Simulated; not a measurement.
# GaMo3: one candidate structure

Where does GaMo3 go from the start given, structure reported for this formula (Pm-3n, No. 223)?

Method: DFT PBE, scalar-relativistic, plane waves, PAW.

**1. The structure to begin with**

Symmetry: Pm-3n, No. 223, cubic system. The conventional cell has a = 4.939 Å, b = 4.939 Å, c = 4.939 Å, α = 90.00°, β = 90.00°, γ = 90.00°. Ga (site symmetry m-3) is surrounded by 12 Mo at 2.76 Å. Mo (site symmetry -4m2) has 2 Mo at 2.47 Å and 4 Ga at 2.76 Å as nearest neighbours.

Structure file:

```xyz
8
Lattice="4.9389 0.0000 0.0000 0.0000 4.9389 0.0000 0.0000 0.0000 4.9389" Properties=species:S:1:pos:R:3 pbc="T T T"
Ga    0.0000    0.0000    0.0000
Ga    2.4695    2.4695    2.4695
Mo    1.2347    0.0000    2.4695
Mo    2.4695    3.7042    0.0000
Mo    3.7042    0.0000    2.4695
Mo    2.4695    1.2347    0.0000
Mo    0.0000    2.4695    3.7042
Mo    0.0000    2.4695    1.2347
```

**2. A first look at the start**

Input file input.yaml:

```yaml
crystal:
  lattice:
    - [4.93891, 0.0, 0.0]
    - [0.0, 4.93891, 0.0]
    - [0.0, 0.0, 4.93891]
  atoms:
    - { symbol: Ga, position: [0.0, 0.0, 0.0] }
    - { symbol: Ga, position: [0.5, 0.5, 0.5] }
    - { symbol: Mo, position: [0.25, 0.0, 0.5] }
    - { symbol: Mo, position: [0.5, 0.75, 0.0] }
    - { symbol: Mo, position: [0.75, 0.0, 0.5] }
    - { symbol: Mo, position: [0.5, 0.25, 0.0] }
    - { symbol: Mo, position: [0.0, 0.5, 0.75] }
    - { symbol: Mo, position: [0.0, 0.5, 0.25] }
basis:
  ecutwfc: 420
kpoints:
  mp_grid: { grid: [4, 4, 4] }
hamiltonian:
  xc: pbe
scf:
  occupations: { method: gaussian, width: 0.1 }
  lower_state_search: "off"
output:
  forces: true
  stress: true
  eigenvalues: true
```

Run with:

```bash
$ dft run input.yaml --threads 1 --pin off --max-ram 2560MiB --backend cpu --events-out ev --progress --plain --runs-dir out
```

The program printed (excerpt; [...] marks lines left out):

```text
[...]
SCF converged after 7 iterations
Free energy (F): -37303.311615 eV
[...]
E sigma→0 (E₀):  -37303.300998 eV
Entropy (-TS):   -0.021235 eV (-2.654 meV/atom)
Fermi energy:    19.485333 eV
[...]
--- Forces (eV/Å), atoms counted from 1 ---
  atom   1  Ga     0.00000000     0.00000000     0.00000000
  atom   2  Ga     0.00000000    -0.00000000     0.00000000
  atom   3  Mo    -0.00000000     0.00000000     0.00000000
  atom   4  Mo    -0.00000000     0.00000000     0.00000000
  atom   5  Mo    -0.00000000    -0.00000000     0.00000000
  atom   6  Mo     0.00000000     0.00000000     0.00000000
  atom   7  Mo    -0.00000000    -0.00000000    -0.00000000
  atom   8  Mo    -0.00000000     0.00000000     0.00000000
[...]
--- Stress (GPa, compression-positive) ---
        4.405532       0.000000       0.000000
        0.000000       4.405532       0.000000
        0.000000       0.000000       4.405532
  P = ⅓ Tr σ = 4.4055 GPa (44.055 kbar)
--- Band table (eV; the first three rows and the last of 10) ---
[...]
```

Run time: 2.4 s. Hardware: 1 thread of Intel Xeon 6975P-C (Granite Rapids), shared host; peak memory 0.52 GiB.

The probe gives pressure 4.4 GPa, largest force 0.00 eV/Å, gap on this mesh none (metal). Stress or forces are large, so a loose relaxation on a coarse mesh comes first.

**3. Rough relaxation on the coarse mesh**

Edit input.yaml of step 2 so:

```diff
@@ -27 +27,6 @@
   eigenvalues: true
+relax:
+  adjacent_minimum: "off"
+  f_tol: 0.04
+  max_steps: 70
+  cell: { stress_tol: 0.4 }
```

Run with:

```bash
$ dft run input.yaml --threads 1 --pin off --max-ram 2560MiB --backend cpu --events-out ev --progress --plain --runs-dir out
```

The program printed:

```text
Warning: RAYON_NUM_THREADS=1 ignored (pool sized by the plan → 1); use --threads N
Engine: dft, x86_64-unknown-linux-gnu
Pseudopotentials: kind: paw
Pseudopotential: Ga, paw, valence charge 13, recommended cutoff 420 eV (normal), Ga.paw
Pseudopotential: Mo, paw, valence charge 14, recommended cutoff 420 eV (normal), Mo.paw
Functional definition: PBE
  parameter kappa = 0.804
  parameter beta = 0.06672455060314922
  exchange = pbe_x(kappa = kappa, mu = beta*pi^2/3)
  correlation = pbe_c(beta = beta)
Crystal: 8 atoms, lattice volume = 120.474 Å³
Basis set: ecut = 420 eV, 2373 PW (Γ), exchange–correlation on 72×72×72 points (8 copies of the dense FFT grid, shifted against one another)
Bands: 66, of which v1, the nominal top of the filled ones, is band 55 counted from 1 (54 counted from 0)
Symmetry: 48 space group operations
Space group: Pm-3n (ITA 223), of the structure as read, at distance tolerance 4.9e-5 Å
k-points: 10 of 64
Non-local potential: Ga, projectors of the file, l = 0: 2, l = 1: 2, l = 2: 3, l = 3: 1
Non-local potential: Mo, projectors of the file, l = 0: 3, l = 1: 2, l = 2: 2, l = 3: 1
PAW form: soft (Blöchl's): semilocal exchange-correlation on the pseudo side does not see the compensation charge
PAW one-centre angular grid: Ga, 590 points (default); XC on 64 Gauss nodes
PAW one-centre angular grid: Mo, 590 points (default); XC on 64 Gauss nodes
Initial density: superposition of atomic densities (neutral atoms: chi_scale 0, normalization atom), corrected by the library's trained network
Initial wavefunctions: pseudopotential atomic-orbital guess
Functional: x = pbe(κ = 0.804, μ = 0.2195149727645171), c = pbe(β = 0.06672455060314922)
SCF iter   1: F=—  HF=-37303.310842 eV  |F-HF|=—  |Δ(HF+E_count)|=         —  Δρ=4.52e-3  dr2=1.24e-2  ethr=1.77e-3  ⟨swp⟩=5.1  Hψ=2224  notcnv=0
preconditioner: auto → Kerker (q_TF=auto, 2.687 Å⁻¹)  [metal: Δε(μ)=0.101 eV  Ē_g=8.600 eV  σ=0.100 eV  W_gap=0.48  n_scr=32 (ndim 8)  ℏωp=26.6 eV  f_vac=0.000  D(μ)=4.16/eV (n_scr^D=26)]
SCF iter   2: F=—  HF=-37303.311413 eV  |F-HF|=—  |Δ(HF+E_count)|=   5.70e-4  Δρ=2.59e-3  dr2=3.90e-3  ethr=1.12e-5  ⟨swp⟩=2.8  Hψ=1308  notcnv=0
SCF iter   3: F=—  HF=-37303.311889 eV  |F-HF|=—  |Δ(HF+E_count)|=   4.77e-4  Δρ=6.60e-4  dr2=2.60e-4  ethr=3.55e-6  ⟨swp⟩=2.0  Hψ=926  notcnv=0
SCF iter   4: F=—  HF=-37303.311642 eV  |F-HF|=—  |Δ(HF+E_count)|=   2.47e-4  Δρ=2.43e-4  dr2=3.91e-5  ethr=2.36e-7  ⟨swp⟩=2.0  Hψ=926  notcnv=0
SCF iter   5: F=—  HF=-37303.311616 eV  |F-HF|=—  |Δ(HF+E_count)|=   2.64e-5  Δρ=4.55e-5  dr2=2.46e-6  ethr=3.55e-8  ⟨swp⟩=2.1  Hψ=838  notcnv=0
SCF iter   6: F=—  HF=-37303.311615 eV  |F-HF|=—  |Δ(HF+E_count)|=   2.66e-7  Δρ=1.15e-5  dr2=1.86e-7  ethr=2.23e-9  ⟨swp⟩=2.0  Hψ=821  notcnv=0
SCF iter   7: F=-37303.311615 eV  HF=-37303.311615 eV  |F-HF|=1.19e-9  |Δ(HF+E_count)|=   3.62e-8  Δρ=2.45e-6  dr2=4.82e-9  ethr=9.09e-11  ⟨swp⟩=7.7  Hψ=2358  notcnv=0
SCF 1 converged in 7 iterations: F = -37303.311615 eV  dr2 = 4.82e-9
relax step   1: F+E_penalty+E_count = -37303.31161530 eV  Δ(F+E_penalty+E_count) = +0.000e0 eV  max|allowed force component| = 1.279e-17 eV/Å  Δτ_max = 0.0000 Å  P = +4.406 GPa  Ω = 120.474 Å³  (7 SCF iters, dr2 threshold 1.00e-7 eV, accepted)
Crystal: 8 atoms, lattice volume = 125.824 Å³
Basis set: ecut = 420 eV, 2517 PW (Γ), exchange–correlation on 72×72×72 points (8 copies of the dense FFT grid, shifted against one another)
Initial density: handed on by an earlier stage of this run
Initial wavefunctions: those handed on with the density
iter 1 solved again at ethr=5.24e-6 eV; its pass at ethr=3.10e-3 eV (dr2=5.77e-3 eV) is discarded
SCF iter   1: F=—  HF=-37303.288082 eV  |F-HF|=—  |Δ(HF+E_count)|=         —  Δρ=2.52e-3  dr2=5.85e-3  ethr=5.24e-6  ⟨swp⟩=2.1  Hψ=3063  notcnv=0
preconditioner: auto → Kerker (q_TF=auto, 2.668 Å⁻¹)  [metal: Δε(μ)=0.104 eV  Ē_g=8.362 eV  σ=0.100 eV  W_gap=0.44  n_scr=32 (ndim 8)  ℏωp=26.1 eV  f_vac=0.000  D(μ)=3.83/eV (n_scr^D=26)]
SCF iter   2: F=—  HF=-37303.288067 eV  |F-HF|=—  |Δ(HF+E_count)|=   1.49e-5  Δρ=1.54e-3  dr2=2.16e-3  ethr=5.24e-6  ⟨swp⟩=1.1  Hψ=661  notcnv=0
SCF iter   3: F=—  HF=-37303.288060 eV  |F-HF|=—  |Δ(HF+E_count)|=   6.72e-6  Δρ=2.29e-4  dr2=3.81e-5  ethr=1.96e-6  ⟨swp⟩=2.0  Hψ=866  notcnv=0
SCF iter   4: F=—  HF=-37303.288042 eV  |F-HF|=—  |Δ(HF+E_count)|=   1.84e-5  Δρ=6.65e-5  dr2=3.27e-6  ethr=3.47e-8  ⟨swp⟩=2.0  Hψ=971  notcnv=0
SCF iter   5: F=—  HF=-37303.288037 eV  |F-HF|=—  |Δ(HF+E_count)|=   5.09e-6  Δρ=2.51e-5  dr2=5.59e-7  ethr=2.97e-9  ⟨swp⟩=2.6  Hψ=1122  notcnv=0
SCF iter   6: F=-37303.288036 eV  HF=-37303.288036 eV  |F-HF|=4.77e-8  |Δ(HF+E_count)|=   4.62e-7  Δρ=6.31e-6  dr2=6.02e-8  ethr=5.08e-10  ⟨swp⟩=5.0  Hψ=2169  notcnv=0
SCF 2 converged in 6 iterations: F = -37303.288036 eV  dr2 = 6.02e-8
relax step   2: F+E_penalty+E_count = -37303.28803638 eV  Δ(F+E_penalty+E_count) = +2.358e-2 eV  max|allowed force component| = 2.417e-17 eV/Å  Δτ_max = 0.0000 Å  P = -5.326 GPa  Ω = 125.824 Å³  energy of the carried Pulay correction = -1.926e-3 eV  (6 SCF iters, dr2 threshold 8.00e-7 eV, rejected (line search))
Crystal: 8 atoms, lattice volume = 122.839 Å³
Basis set: ecut = 420 eV, 2469 PW (Γ), exchange–correlation on 72×72×72 points (8 copies of the dense FFT grid, shifted against one another)
iter 1 solved again at ethr=1.63e-6 eV; its pass at ethr=3.10e-3 eV (dr2=1.79e-3 eV) is discarded
SCF iter   1: F=—  HF=-37303.341471 eV  |F-HF|=—  |Δ(HF+E_count)|=         —  Δρ=1.40e-3  dr2=1.78e-3  ethr=1.63e-6  ⟨swp⟩=2.3  Hψ=3251  notcnv=0
preconditioner: auto → Kerker (q_TF=auto, 2.679 Å⁻¹)  [metal: Δε(μ)=0.103 eV  Ē_g=8.494 eV  σ=0.100 eV  W_gap=0.45  n_scr=32 (ndim 8)  ℏωp=26.4 eV  f_vac=0.000  D(μ)=3.97/eV (n_scr^D=26)]
SCF iter   2: F=—  HF=-37303.341447 eV  |F-HF|=—  |Δ(HF+E_count)|=   2.47e-5  Δρ=8.54e-4  dr2=6.22e-4  ethr=1.62e-6  ⟨swp⟩=1.1  Hψ=673  notcnv=0
SCF iter   3: F=—  HF=-37303.341440 eV  |F-HF|=—  |Δ(HF+E_count)|=   7.05e-6  Δρ=1.70e-4  dr2=3.24e-5  ethr=5.65e-7  ⟨swp⟩=2.0  Hψ=952  notcnv=0
SCF iter   4: F=—  HF=-37303.341399 eV  |F-HF|=—  |Δ(HF+E_count)|=   4.03e-5  Δρ=5.85e-5  dr2=3.59e-6  ethr=2.95e-8  ⟨swp⟩=2.0  Hψ=967  notcnv=0
SCF iter   5: F=—  HF=-37303.341394 eV  |F-HF|=—  |Δ(HF+E_count)|=   5.80e-6  Δρ=2.13e-5  dr2=3.43e-7  ethr=3.26e-9  ⟨swp⟩=2.1  Hψ=977  notcnv=0
SCF iter   6: F=—  HF=-37303.341394 eV  |F-HF|=—  |Δ(HF+E_count)|=   9.77e-8  Δρ=3.62e-6  dr2=2.28e-8  ethr=3.11e-10  ⟨swp⟩=2.0  Hψ=921  notcnv=0
SCF iter   7: F=-37303.341394 eV  HF=-37303.341394 eV  |F-HF|=1.31e-9  |Δ(HF+E_count)|=  2.76e-10  Δρ=9.63e-7  dr2=1.55e-9  ethr=4.65e-12  ⟨swp⟩=4.0  Hψ=2159  notcnv=0
SCF 3 converged in 7 iterations: F = -37303.341394 eV  dr2 = 1.55e-9
relax step   3: F+E_penalty+E_count = -37303.34139359 eV  Δ(F+E_penalty+E_count) = -2.978e-2 eV  max|allowed force component| = 1.088e-17 eV/Å  Δτ_max = 0.0000 Å  P = -0.175 GPa  Ω = 122.839 Å³  energy of the carried Pulay correction = -8.616e-4 eV  (7 SCF iters, accepted)
Initial wavefunctions: pseudopotential atomic-orbital guess (no wavefunctions were taken with the density)
iter 1 solved again at ethr=6.40e-8 eV; its pass at ethr=3.10e-3 eV (dr2=7.04e-5 eV) is discarded
SCF iter   1: F=—  HF=-37303.342035 eV  |F-HF|=—  |Δ(HF+E_count)|=         —  Δρ=3.23e-4  dr2=2.98e-6  ethr=6.40e-8  ⟨swp⟩=3.0  Hψ=3696  notcnv=0
preconditioner: auto → Kerker (q_TF=auto, 2.679 Å⁻¹)  [metal: Δε(μ)=0.104 eV  Ē_g=8.486 eV  σ=0.100 eV  W_gap=0.47  n_scr=32 (ndim 8)  ℏωp=26.4 eV  f_vac=0.000  D(μ)=4.01/eV (n_scr^D=26)]
SCF iter   2: F=—  HF=-37303.342180 eV  |F-HF|=—  |Δ(HF+E_count)|=   1.45e-4  Δρ=1.65e-4  dr2=9.04e-7  ethr=2.71e-9  ⟨swp⟩=2.0  Hψ=779  notcnv=0
SCF iter   3: F=—  HF=-37303.342240 eV  |F-HF|=—  |Δ(HF+E_count)|=   5.99e-5  Δρ=1.47e-5  dr2=1.57e-8  ethr=8.22e-10  ⟨swp⟩=2.0  Hψ=780  notcnv=0
iter 4 did not close the SCF: its close was put off for the readings that it lacked (scf_convergence_deferred on its scf_iter line)
SCF iter   4: F=-37303.342240 eV  HF=-37303.342240 eV  |F-HF|=7.62e-9  |Δ(HF+E_count)|=   3.54e-7  Δρ=2.67e-6  dr2=3.34e-9  ethr=1.43e-11  ⟨swp⟩=2.1  Hψ=1009  notcnv=0
iter 5 did not close the SCF: its close was put off for the readings that it lacked (scf_convergence_deferred on its scf_iter line)
SCF iter   5: F=-37303.342240 eV  HF=-37303.342240 eV  |F-HF|=7.28e-12  |Δ(HF+E_count)|=   9.42e-9  Δρ=4.42e-7  dr2=2.02e-10  ethr=3.04e-12  ⟨swp⟩=2.0  Hψ=934  notcnv=0
SCF iter   6: F=-37303.342240 eV  HF=-37303.342240 eV  |F-HF|=2.91e-11  |Δ(HF+E_count)|=  8.00e-11  Δρ=1.91e-7  dr2=1.55e-11  ethr=1.00e-12  ⟨swp⟩=2.0  Hψ=1698  notcnv=0
SCF 4 converged in 6 iterations: F = -37303.342240 eV  dr2 = 1.55e-11
relax step   4: F+E_penalty+E_count = -37303.34224026 eV  Δ(F+E_penalty+E_count) = -8.467e-4 eV  max|allowed force component| = 2.224e-17 eV/Å  Δτ_max = 0.0000 Å  P = -0.179 GPa  Ω = 122.839 Å³  stress off target by 1.79e-1 GPa  SCF on the basis re-selected at this cell (its energy is not comparable with the rows above)  (6 SCF iters)
basis re-selected at this cell: Δ(F+E_penalty+E_count) = -8.467e-4 eV, ΔP = -0.004 GPa vs the last step (what re-selecting the basis moved, of the pressure what is left beyond the Pulay correction that the steps carried, after the strain that the cell walked since its last selection, with what the two solves' SCF thresholds leave and, on support functions, any second-order correction that the steps lacked; it is no measure of the basis error at this ecutwfc). This SCF's stress stands 1.79e-1 GPa from its target on what of the cell is left free (relax.cell.stress_tol is 4.00e-1 GPa) and its largest allowed force component is 2.22e-17 eV/Å (relax.f_tol is 4.00e-2 eV/Å): within both
SCF converged after 6 iterations
Free energy (F): -37303.342240 eV
Harris-Foulkes:  -37303.342240 eV  (|F-HF|=2.91e-11)
Internal energy: -37303.322194 eV  (E = F + TS)
E sigma→0 (E₀):  -37303.332217 eV
Entropy (-TS):   -0.020046 eV (-2.506 meV/atom)
Fermi energy:    19.046575 eV
--- Per-component energies (eV) ---
  E_band       = -309.271068
  E_kinetic    = 2882.889601
  E_local      = -7947.886459  (includes V_loc(G=0)·N_el)
  E_nonlocal   = 1706.536073
  E_hartree    = 3113.550802
  E_xc         = -1241.781389
  E_vxc        = -1493.828095  (∫ρ·V_xc dr)
  E_paw        = -23184.513293  (= ΣΔE_a)
  E_vpaw       = -1684.083841  (= ΣTr[D̂ρ^β])
  E_aug_tail   = -0.000017  (compensation charges beyond the density's cutoff)
  E_ewald      = -12632.117512
  E_smearing   = -0.020046  (= −TS)
  E_closure    = 0.000000  (closes the sum)
  Σ components = -37303.342240   (vs F -37303.342240, Δ=0.00e0)
--- Forces (eV/Å), atoms counted from 1 ---
  atom   1  Ga     0.00000000     0.00000000     0.00000000
  atom   2  Ga     0.00000000     0.00000000     0.00000000
  atom   3  Mo     0.00000000     0.00000000    -0.00000000
  atom   4  Mo     0.00000000    -0.00000000     0.00000000
  atom   5  Mo    -0.00000000     0.00000000     0.00000000
  atom   6  Mo    -0.00000000     0.00000000    -0.00000000
  atom   7  Mo     0.00000000    -0.00000000    -0.00000000
  atom   8  Mo    -0.00000000     0.00000000     0.00000000
  max |Σ_I F_I| component: 6.07e-18 eV/Å
--- Stress (GPa, compression-positive) ---
       -0.178779       0.000000      -0.000000
        0.000000      -0.178779      -0.000000
       -0.000000      -0.000000      -0.178779
  P = ⅓ Tr σ = -0.1788 GPa (-1.788 kbar)
--- Band table (eV; the first three rows and the last of 10) ---
  k-point 0: bands = ["-42.0102", "-41.9179", "-41.9179", "-41.6391", "-41.6391", "-41.6391", "-17.0959", "-17.0959", "-16.9220", "-16.2004", "-16.2004", "-16.2004", "-15.7808", "-15.7808", "-15.7808", "-15.7609", "-15.7609", "-15.7609", "-15.6508", "-15.6508", "-15.6508", "-15.0019", "-15.0019", "-15.0019", "4.6434", "4.6434", "4.6623", "4.6623", "4.6748", "4.6748", "4.6748", "4.6909", "4.6909", "4.6909", "9.8646", "11.7972", "14.5277", "14.5277", "14.5277", "14.9577", "14.9577", "15.1895", "15.1895", "15.1895", "15.3006", "16.5413", "16.8272", "16.8272", "16.8272", "17.5191", "17.5191", "17.5191", "17.9024", "17.9024", "20.4550", "20.4550", "20.4550", "21.4786", "21.4786", "21.8839", "21.8839", "21.8839", "21.9201", "21.9201", "21.9201", "22.4097"]
  k-point 1: bands = ["-41.9896", "-41.9281", "-41.8854", "-41.6845", "-41.6391", "-41.6391", "-17.0853", "-17.0279", "-16.7398", "-16.1929", "-16.1929", "-16.1285", "-15.8372", "-15.8372", "-15.8215", "-15.7619", "-15.6935", "-15.6935", "-15.6700", "-15.6692", "-15.6692", "-15.3245", "-15.0026", "-15.0026", "4.6426", "4.6501", "4.6571", "4.6622", "4.6704", "4.6704", "4.6765", "4.6866", "4.6866", "4.6879", "10.2805", "11.6184", "14.2612", "14.6665", "14.7411", "14.7411", "15.3759", "15.3759", "15.3777", "15.5921", "15.9970", "16.0096", "16.4922", "16.4922", "16.7380", "17.4609", "17.8391", "17.8391", "18.0591", "18.1242", "19.9150", "20.3042", "20.3042", "20.9391", "21.0672", "21.5046", "21.5046", "21.7927", "21.7927", "21.8588", "21.9189", "22.1848"]
  k-point 2: bands = ["-41.9548", "-41.9548", "-41.7902", "-41.7902", "-41.6391", "-41.6391", "-17.0553", "-17.0553", "-16.1863", "-16.1863", "-16.0686", "-16.0686", "-15.9648", "-15.9648", "-15.8535", "-15.8535", "-15.7161", "-15.7161", "-15.7027", "-15.7027", "-15.6504", "-15.6504", "-15.0033", "-15.0033", "4.6465", "4.6465", "4.6596", "4.6596", "4.6632", "4.6632", "4.6816", "4.6816", "4.6852", "4.6852", "11.1438", "11.1438", "13.9041", "13.9041", "15.1630", "15.1630", "15.2064", "15.2064", "15.6665", "15.6665", "16.9907", "16.9907", "17.1693", "17.1693", "17.2343", "17.2343", "17.2661", "17.2661", "17.7561", "17.7561", "19.6006", "19.6006", "20.2781", "20.2781", "20.6996", "20.6996", "21.3000", "21.3000", "21.9835", "21.9835", "22.0662", "22.0662"]
  k-point 9: bands = ["-41.7963", "-41.7963", "-41.7963", "-41.7963", "-41.7963", "-41.7963", "-16.1274", "-16.1274", "-16.1274", "-16.1274", "-16.1274", "-16.1274", "-16.1166", "-16.1166", "-15.7882", "-15.7882", "-15.7882", "-15.7882", "-15.7882", "-15.7882", "-15.7204", "-15.7204", "-15.7204", "-15.7204", "4.6540", "4.6540", "4.6540", "4.6540", "4.6639", "4.6639", "4.6639", "4.6639", "4.6639", "4.6639", "12.0784", "12.0784", "15.2548", "15.2548", "15.2548", "15.2548", "15.2548", "15.2548", "16.5591", "16.5591", "16.5591", "16.5591", "16.5591", "16.5591", "18.0249", "18.0249", "18.0249", "18.0249", "18.2679", "18.2679", "18.2679", "18.2679", "18.2679", "18.2679", "20.5458", "20.5458", "20.5458", "20.5458", "20.5458", "20.5458", "21.7273", "21.7273"]
--- Relaxed structure (3 steps of the walk, 2 accepted, 1 SCFs on fresh bases) ---
  F+E_penalty+E_count = -37303.34224026 eV   max|allowed force component| = 2.224e-17 eV/Å   (the final SCF, on the basis selected at the relaxed cell)
  cell:  # Å, volume = 122.8386 Å³
    - [4.971014023137965, -2.8888949165808538e-34, -3.209883240645393e-34]
    - [-2.8888949165808538e-34, 4.971014023137965, 0.0]
    - [-3.209883240645393e-34, 0.0, 4.971014023137965]
  atoms:
    - { symbol: Ga, position: [2.8560820524908223e-36, -6.212970159324651e-38, -4.061983363542504e-37] }
    - { symbol: Ga, position: [0.5, 0.5, 0.5] }
    - { symbol: Mo, position: [0.25, 9.889729539085887e-36, 0.5] }
    - { symbol: Mo, position: [0.5, 0.7499999999999999, -2.03099168177126e-37] }
    - { symbol: Mo, position: [0.7499999999999999, -4.3272122333128684e-36, 0.5] }
    - { symbol: Mo, position: [0.5, 0.25, -2.03099168177126e-37] }
    - { symbol: Mo, position: [-5.369434258682762e-36, 0.5, 0.7499999999999999] }
    - { symbol: Mo, position: [-5.267884674594178e-36, 0.5, 0.25] }
```

Wall time 13 s (1 thread of Intel Xeon 6975P-C (Granite Rapids), shared host); peak memory 0.54 GiB.

Step by step:

| step | E - E(step 1) (eV/cell) | largest force component (eV/Å) | pressure (GPa) | volume (Å³) |
| --- | --- | --- | --- | --- |
| 1 | 0.0000 | 0.0000 | 4.41 | 120.47 |
| 2 | 0.0236 | 0.0000 | -5.33 | 125.82 |
| 3 | -0.0298 | 0.0000 | -0.18 | 122.84 |
| 4 | -0.0306 | 0.0000 | -0.18 | 122.84 |

Step 1 is the start. Step 4 repeats the geometry before it on a plane-wave basis chosen anew for that cell, so its energy need not be comparable with the rows above. Step 2 was tried and not accepted.

|  | before | after | change |
| --- | --- | --- | --- |
| a (Å) | 4.939 | 4.971 | +0.7 % |
| b (Å) | 4.939 | 4.971 | +0.7 % |
| c (Å) | 4.939 | 4.971 | +0.7 % |
| volume (Å³/atom) | 15.06 | 15.35 | +2.0 % |
| shortest distance (Å) | 2.469 | 2.486 | +0.7 % |
| space group (0.01 Å) | Pm-3n | Pm-3n | same |

Forces and stress were held to the start's 48 operations: a distortion of lower symmetry was not tested.

(Continued in part 2 of 2.)
